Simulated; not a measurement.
# CH₁₀Si₃: reading failed and doubtful runs

Aim: try 3 inputs for CH₁₀Si₃ as typed, read how each ends, and find what has to change.

The runs use an electronic-structure code, Gaussian basis; the settings change from run to run.

### 1 The geometry

The structure was relaxed beforehand with PBE0-D4 in a triple-zeta def2 set.

14 atoms, charge 0, spin multiplicity 1.

Atoms are counted from 1 here; the program's logs count them from 0.

Bond lengths: C1–Si2 1.876 Å, C1–H5 1.092 Å, C1–H6 1.092 Å, C1–H7 1.092 Å, Si2–Si3 2.340 Å, Si2–H8 1.491 Å, Si2–H9 1.491 Å, Si3–Si4 2.338 Å, Si3–H10 1.492 Å, Si3–H11 1.492 Å, Si4–H12 1.488 Å, Si4–H13 1.488 Å, Si4–H14 1.488 Å. Angles: Si2–C1–H5 110.7°, Si2–C1–H6 110.6°, Si2–C1–H7 110.7°, H5–C1–H6 108.3°, H5–C1–H7 108.1°, H6–C1–H7 108.3°, C1–Si2–Si3 112.5°, C1–Si2–H8 110.2°, C1–Si2–H9 110.2°, Si3–Si2–H8 108.2°, Si3–Si2–H9 108.1°, H8–Si2–H9 107.3°, Si2–Si3–Si4 110.8°, Si2–Si3–H10 110.0°, Si2–Si3–H11 110.0°, Si4–Si3–H10 109.2°, Si4–Si3–H11 109.2°, H10–Si3–H11 107.6° and more.

Geometry (Å):

```
C    -0.88776    2.55497    0.06686
Si   -0.91394    0.72855   -0.36157
Si    0.95403   -0.41390    0.46479
Si    0.86073   -2.67909   -0.10647
H    -0.87312    2.69794    1.14939
H    -1.77192    3.05700   -0.33266
H    -0.00203    3.03751   -0.35167
H    -0.95302    0.54615   -1.84065
H    -2.13671    0.08485    0.19788
H     2.20338    0.18231   -0.09142
H     1.01533   -0.28345    1.94969
H     2.04092   -3.42253    0.41192
H    -0.37082   -3.29329    0.45939
H     0.82204   -2.82634   -1.58667
```

### 2 Try 1

in.yaml reads:

```yaml
crystal:
  periodic: [false, false, false]
  atoms:
    - {symbol: C, position_ang: [-1.117196, 2.493966, -0.041376]}
    - {symbol: Si, position_ang: [-0.890039, 0.448304, -0.292100]}
    - {symbol: Si, position_ang: [1.205813, -0.379591, 0.386061]}
    - {symbol: Si, position_ang: [1.175918, -2.627025, -0.018911]}
    - {symbol: H, position_ang: [-0.739443, 2.617836, 1.196786]}
    - {symbol: H, position_ang: [-1.743627, 3.018786, -0.425240]}
    - {symbol: H, position_ang: [-0.013449, 2.879899, -0.243842]}
    - {symbol: H, position_ang: [-1.130837, 0.832483, -1.846761]}
    - {symbol: H, position_ang: [-2.430279, -0.017964, 0.180210]}
    - {symbol: H, position_ang: [2.229768, 0.473961, -0.148620]}
    - {symbol: H, position_ang: [0.753840, 0.007261, 1.801013]}
    - {symbol: H, position_ang: [1.966973, -3.362683, 0.392996]}
    - {symbol: H, position_ang: [-0.479817, -2.995626, 0.668662]}
    - {symbol: H, position_ang: [0.934538, -2.708136, -1.549397]}
basis:
  gaussian: {orbitals: STO-3G}
total_charge: 1
magnetization: {spin_polarized: true, initial_magnetization: 1}
hamiltonian: {xc: {name: r2SCAN}, dispersion: d3bjatm}
smearing: {width: 0.1}
output: {forces: true}
```

Started as:

```console
$ dft run in.yaml --threads 4 --pin off --events-out ev --progress --plain --max-ram 10444MiB
```

The log of the run:

```text
Error: YAML parse error: error: line 23 column 1: unknown field `smearing`, expected one of crystal, accuracy, basis, kpoints, hamiltonian, magnetization, projection, total_charge, correlation, batch, efield, external_charges, scf, relax, neb, saddle, md, ramp, phonons, dielectric, real_time, elastic, magnetic_configurations, gw, evaluate, workflow, output, checkpoint, execution
  --> <input>:23:1
   |
21 | magnetization: {spin_polarized: true, initial_magnetization: 1}
22 | hamiltonian: {xc: {name: r2SCAN}, dispersion: d3bjatm}
23 | smearing: {width: 0.1}
   | ^ unknown field `smearing`, expected one of crystal, accuracy, basis, kpoints, hamiltonian, magnetization, projection, total_charge, correlation, batch, efield, external_charges, scf, relax, neb, saddle, md, ramp, phonons, dielectric, real_time, elastic, magnetic_configurations, gw, evaluate, workflow, output, checkpoint, execution
24 | output: {forces: true}
   |
```

Wall time 0.05 s (4 threads of AMD EPYC 9R45, shared host).

What is wrong: The program refused the input. The input holds a key that doesn't belong there. It also asks for charge 1 and multiplicity 2, another species or state than the molecule above. Its coordinates are also moved off the relaxed structure (shortest distance 0.90 Å, against 1.09 Å), and have to be restored too. To mend it, remove the key, or spell it as the input reference has it, and set charge and spin to those of the species named.

### 3 Try 2

in.yaml reads:

```yaml
crystal:
  periodic: [true, true, true]
  atoms:
    - {symbol: C, position_ang: [-0.887762, 2.554974, 0.066859]}
    - {symbol: Si, position_ang: [-0.913938, 0.728549, -0.361569]}
    - {symbol: Si, position_ang: [0.954029, -0.413896, 0.464792]}
    - {symbol: Si, position_ang: [0.860731, -2.679087, -0.106473]}
    - {symbol: H, position_ang: [-0.873118, 2.697935, 1.149389]}
    - {symbol: H, position_ang: [-1.771925, 3.057004, -0.332665]}
    - {symbol: H, position_ang: [-0.002034, 3.037513, -0.351668]}
    - {symbol: H, position_ang: [-0.953022, 0.546146, -1.840655]}
    - {symbol: H, position_ang: [-2.136710, 0.084854, 0.197876]}
    - {symbol: H, position_ang: [2.203382, 0.182309, -0.091417]}
    - {symbol: H, position_ang: [1.015328, -0.283446, 1.949689]}
    - {symbol: H, position_ang: [2.040919, -3.422526, 0.411917]}
    - {symbol: H, position_ang: [-0.370819, -3.293292, 0.459394]}
    - {symbol: H, position_ang: [0.822039, -2.826336, -1.586672]}
basis:
  gaussian: {orbitals: pcseg-2}
hamiltonian: {xc: {name: wB97M-V}}
output: {forces: true}
```

Same command.

The log of the run:

```text
Error: YAML parse error: error: line 2 column 3: crystal: missing field `lattice` (a structure is typed as `lattice` and `atoms`, a molecule's as `atoms` in Å alone, or read from a run's directory, `checkpoint`)
 --> <input>:2:3
  |
1 | crystal:
2 |   periodic: [true, true, true]
  |   ^ crystal: missing field `lattice` (a structure is typed as `lattice` and `atoms`, a molecule's as `atoms` in Å alone, or read from a run's directory, `checkpoint`)
3 |   atoms:
4 |     - {symbol: C, position_ang: [-0.887762, 2.554974, 0.066859]}
  |
```

It took 0.05 s on 4 threads of AMD EPYC 9R45, shared host.

Diagnosis: Refused before any calculation. The molecule is marked periodic without a cell. To mend it, set periodic to false, or give a lattice.

### 4 Try 3

in.yaml reads:

```yaml
crystal:
  periodic: [false, false, false]
  atoms:
    - {symbol: C, position_ang: [-0.802181, 2.576982, 0.184076]}
    - {symbol: Si, position_ang: [-0.959337, 0.748816, -0.500907]}
    - {symbol: Si, position_ang: [0.925337, -0.521931, 0.535740]}
    - {symbol: Si, position_ang: [1.011875, -2.634897, -0.230461]}
    - {symbol: H, position_ang: [-0.736603, 2.783915, 1.219169]}
    - {symbol: H, position_ang: [-1.727545, 3.045181, -0.348916]}
    - {symbol: H, position_ang: [-0.153144, 3.049647, -0.182687]}
    - {symbol: H, position_ang: [-0.877602, 0.699252, -1.854808]}
    - {symbol: H, position_ang: [-2.137327, 0.050604, 0.171147]}
    - {symbol: H, position_ang: [2.338613, 0.145354, -0.005839]}
    - {symbol: H, position_ang: [1.030880, -0.236151, 1.883080]}
    - {symbol: H, position_ang: [2.192133, -3.511513, 0.322834]}
    - {symbol: H, position_ang: [-0.283230, -3.248839, 0.347947]}
    - {symbol: H, position_ang: [0.838033, -2.795543, -1.460402]}
basis:
  gaussian: {orbitals: def2-TZVPD}
magnetization: {spin_polarized: true, initial_magnetization: 2}
hamiltonian: {xc: {name: HF}}
correlation: {method: mp2, frozen_orbitals: {C: 9}}
```

Launched as before.

The log of the run:

```text
Functional definition: HF
  name "HF"
  cite "Fock, Z. Phys. 61, 126 (1930) doi:10.1007/BF01340294"
  parent pbe
  exchange = exact_x
  correlation = 0
Error: "frozen_orbitals" has no count for Si
```

Run time: 0.05 s. Hardware: 4 threads of AMD EPYC 9R45, shared host.

What is wrong: The program refused the input. Frozen orbitals are typed for one element alone, and the program wants a count for each. It also asks for charge 0 and multiplicity 3, another species or state than the molecule above. Its coordinates are also moved off the relaxed structure (shortest distance 0.88 Å, against 1.09 Å), and have to be restored too. Cure: leave frozen_orbitals out, or give every element a count that its core really has, and set charge and spin to those of the species named.

### 5 Summary

| try | level | ended | cause | time |
| --- | --- | --- | --- | --- |
| 1 | r2SCAN/STO-3G | refused | the input holds a key that doesn't belong there | 0.05 s |
| 2 | wB97M-V/pcseg-2 | refused | the molecule is marked periodic without a cell | 0.05 s |
| 3 | MP2/def2-TZVPD | refused | frozen orbitals are typed for one element alone, and the program wants a count for each | 0.05 s |

In words: 3 refused. A refusal costs next to no computing time.
